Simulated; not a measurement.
# ZrGeSe (P4/nmm): equation of state with a fit

Where is the equilibrium volume of ZrGeSe (P4/nmm), and how stiff is it? Aim: an equation of state with a fit, for ZrGeSe (P4/nmm), run from a script.

All numbers are computed with an electronic-structure code, driven from Python. Level of theory: DFT LDA, plane waves, PAW.

**Experimental background.**

Shubnikov–de Haas oscillations of single crystals grown by iodine vapour transport give two frequencies at 3 K with the field along c, Fα = 44.3 T and Fβ = 228.3 T [1]. With the field tilted by 80° from c towards a, a frequency of 21 T is reported for Fα [1], though its assignment to this branch is less certain at so high a tilt. Fβ behaves in a nearly two-dimensional way, growing approximately as 1/cos θ until it is lost near 60° [1]. The oscillation pattern itself changes near 45°, which the source takes as a sign of several Fermi-surface components [1]. For the field along c, the thermal damping of the Fourier amplitudes, analysed at an averaged inverse field, gives cyclotron masses of 0.25 m₀ for the α orbit and 0.27 m₀ for the β orbit [1]. These masses include electron–phonon enhancement, which tends to raise them above the bare band masses of a static calculation.

Room-temperature infrared reflectivity of vapour-transport-grown single crystals, with the light polarised in the ab plane, shows an optical-conductivity peak (L4) at 1.30 eV, assigned to transitions between the bands of the nonsymmorphic Dirac cones [2]. This energy is the position of a fitted Lorentz oscillator, not an absorption onset or a gap. For polarisation along c, two pressure-induced excitations were followed at room temperature in a diamond anvil cell with CsI as the medium. Between 1.5 and 6 GPa, F1 moves down from 0.82 to 0.61 eV, while F2 moves up slightly from 1.52 to 1.58 eV [2].

Sources

[1] "Electronic Transport Evidence for Topological Nodal-Line Semimetals of ZrGeSe single crystals" (2019, arXiv:1907.04762)
[2] "In-plane and out-of-plane optical response of the nodal-line semimetals ZrGeS and ZrGeSe" (2022, arXiv:2208.05177)

This is context; the session makes no direct comparison.

### 1 Starting point

It takes space group P4/nmm (No. 129, tetragonal). Conventional cell: a = 3.690 Å, b = 3.690 Å, c = 8.240 Å, α = 90.00°, β = 90.00°, γ = 90.00°. Around Zr (site symmetry 4mm) lie 5 Se at 2.77 to 2.88 Å and 4 Ge at 2.88 Å. Ge (site symmetry -4m2) is surrounded by 4 Ge at 2.61 Å and 4 Zr at 2.88 Å. Se (site symmetry 4mm) is surrounded by 5 Zr at 2.77 to 2.88 Å.

The script holds or builds the structure itself.

### 2 The code

Input file eos_zrgese.py:

```python
"""Equation of state of ZrGeSe."""

import warnings

import dft as az
from ase.eos import EquationOfState
from ase.units import GPa
import numpy as np

SETTINGS = {
    "functional": "lda",
    "cutoff": 470,
    "kgrid": (7, 7, 4),
}

vectors0 = np.array([
    [3.69, 0.0, 0.0],
    [0.0, 3.69, 0.0],
    [0.0, 0.0, 8.24],
])
sites = [
    ("Zr", (0.0, 0.5, 0.268)),
    ("Zr", (0.5, 0.0, 0.732)),
    ("Ge", (0.0, 0.0, 0.0)),
    ("Ge", (0.5, 0.5, 0.0)),
    ("Se", (0.0, 0.5, 0.618)),
    ("Se", (0.5, 0.0, 0.382)),
]


def on_lattice(cell):
    crystal = az.Crystal(lattice=az.Lattice.of(cell))
    for symbol, position in sites:
        crystal = crystal.atom(symbol, position)
    return crystal

warnings.simplefilter("ignore", az.DeckWarning)

# uniform scaling of the cell
volumes, energies, pressures = [], [], []
for scale in np.linspace(0.95, 1.07, 5):
    cell = vectors0 * scale ** (1 / 3)
    setup = (
        on_lattice(cell).calculation()
        .functional(SETTINGS["functional"])
        .pseudopotentials("paw")
        .basis(SETTINGS["cutoff"])
        .occupations(az.OccupationsMethod.METHFESSEL_PAXTON, width=50 * az.meV)
        .kpoints(*SETTINGS["kgrid"])
        .stress()
    )
    r = setup.run(threads=1).report
    volumes.append(abs(np.linalg.det(cell)) / len(sites))
    energies.append(r["free_energy_ev"] / len(sites))
    pressures.append(np.trace(r["stress_gpa"]) / 3)
    print(f"V = {volumes[-1]:8.4f} A^3/atom  F = {energies[-1]:.5f} eV/atom  P = {pressures[-1]:8.3f} GPa")

eos = EquationOfState(volumes, energies, eos="sj")
v0, e0, bulk = eos.fit()
print(f"V0 = {v0:.4f} A^3/atom, E0 = {e0:.5f} eV/atom, B = {bulk / GPa:.1f} GPa")
```

### 3 The input behind the calls

The package turns the script's settings into the engine's input (first run):

```yaml
crystal:
  lattice:
    - [3.627445542493851, 0.0, 0.0]
    - [0.0, 3.627445542493851, 0.0]
    - [0.0, 0.0, 8.100311997330442]
  atoms:
    - { symbol: Zr, position: [0.0, 0.5, 0.268] }
    - { symbol: Zr, position: [0.5, 0.0, 0.732] }
    - { symbol: Ge, position: [0.0, 0.0, 0.0] }
    - { symbol: Ge, position: [0.5, 0.5, 0.0] }
    - { symbol: Se, position: [0.0, 0.5, 0.618] }
    - { symbol: Se, position: [0.5, 0.0, 0.382] }
basis:
  ecutwfc: 470.0
kpoints:
  mp_grid:
    grid: [7, 7, 4]
hamiltonian:
  xc: lda
  pseudopotentials:
    kind: paw
scf:
  occupations:
    method: methfessel_paxton
    width: 0.05
output:
  stress: true
```

### 4 The run

On the command line:

```console
$ python eos_zrgese.py
```

Output:

```text
V =  17.7645 A^3/atom  F = -4559.97315 eV/atom  P =    3.451 GPa
V =  18.3255 A^3/atom  F = -4559.97783 eV/atom  P =   -0.682 GPa
V =  18.8864 A^3/atom  F = -4559.96909 eV/atom  P =   -4.214 GPa
V =  19.4474 A^3/atom  F = -4559.94895 eV/atom  P =   -7.207 GPa
V =  20.0084 A^3/atom  F = -4559.91918 eV/atom  P =   -9.716 GPa
V0 = 18.2262 A^3/atom, E0 = -4559.97805 eV/atom, B = 128.0 GPa
```

It took 55 s on 1 thread of Arm Neoverse V1, shared host; peak memory 0.56 GiB.

### 5 What changed from run to run

The engine's inputs for some of the other runs:

Run 3, against run 1:

```diff
@@ -3,3 +3,3 @@
-    - [3.627445542493851, 0.0, 0.0]
-    - [0.0, 3.627445542493851, 0.0]
-    - [0.0, 0.0, 8.100311997330442]
+    - [3.702259226270309, 0.0, 0.0]
+    - [0.0, 3.702259226270309, 0.0]
+    - [0.0, 0.0, 8.267375616386815]
```

Run 4, against run 1:

```diff
@@ -3,3 +3,3 @@
-    - [3.627445542493851, 0.0, 0.0]
-    - [0.0, 3.627445542493851, 0.0]
-    - [0.0, 0.0, 8.100311997330442]
+    - [3.738558200096454, 0.0, 0.0]
+    - [0.0, 3.738558200096454, 0.0]
+    - [0.0, 0.0, 8.34843348747826]
```

Run 5, against run 1:

```diff
@@ -3,3 +3,3 @@
-    - [3.627445542493851, 0.0, 0.0]
-    - [0.0, 3.627445542493851, 0.0]
-    - [0.0, 0.0, 8.100311997330442]
+    - [3.774165659330088, 0.0, 0.0]
+    - [0.0, 3.774165659330088, 0.0]
+    - [0.0, 0.0, 8.427947163382093]
```

### 6 The runs side by side

From the records of these 5 runs:

| run | volume (Å³/atom) | energy from run 2 (meV/atom) | pressure (GPa) | SCF cycles | CPU time (s) |
| --- | --- | --- | --- | --- | --- |
| 1 | 17.764 | 4.68 | 3.45 | 6 | 9.6 |
| 2 | 18.325 | 0.00 | -0.68 | 7 | 10 |
| 3 | 18.886 | 8.74 | -4.21 | 7 | 11 |
| 4 | 19.447 | 28.88 | -7.21 | 7 | 11 |
| 5 | 20.008 | 58.65 | -9.72 | 7 | 12 |

Energies are free energies F = E - TS of the smeared occupations. 

### 7 Outcome

```
                      quantity           value
                 runs compared               5
               range of energy  58.65 meV/atom
lowest point, volume (Å³/atom)          18.325
      equilibrium volume (fit)   18.23 Å³/atom
            bulk modulus (fit)         128 GPa
```

A third-order Birch-Murnaghan fit through the 5 points (the script's own form differs a little) has its minimum at 18.23 Å³ an atom, 2.5 % below the typed cell, with a bulk modulus of 128 GPa and dB/dP = 4.4. From that minimum the energy rises by 4.9 meV an atom on the compressed side and 58.9 meV on the expanded side. The window is off centre, so dB/dP is rough. Shape and fractional positions are held along the curve, so the bulk modulus is an upper value where they are free to relax, by a factor of two or more in layered or hydrogen-bonded cells. Pressure is positive in compression.
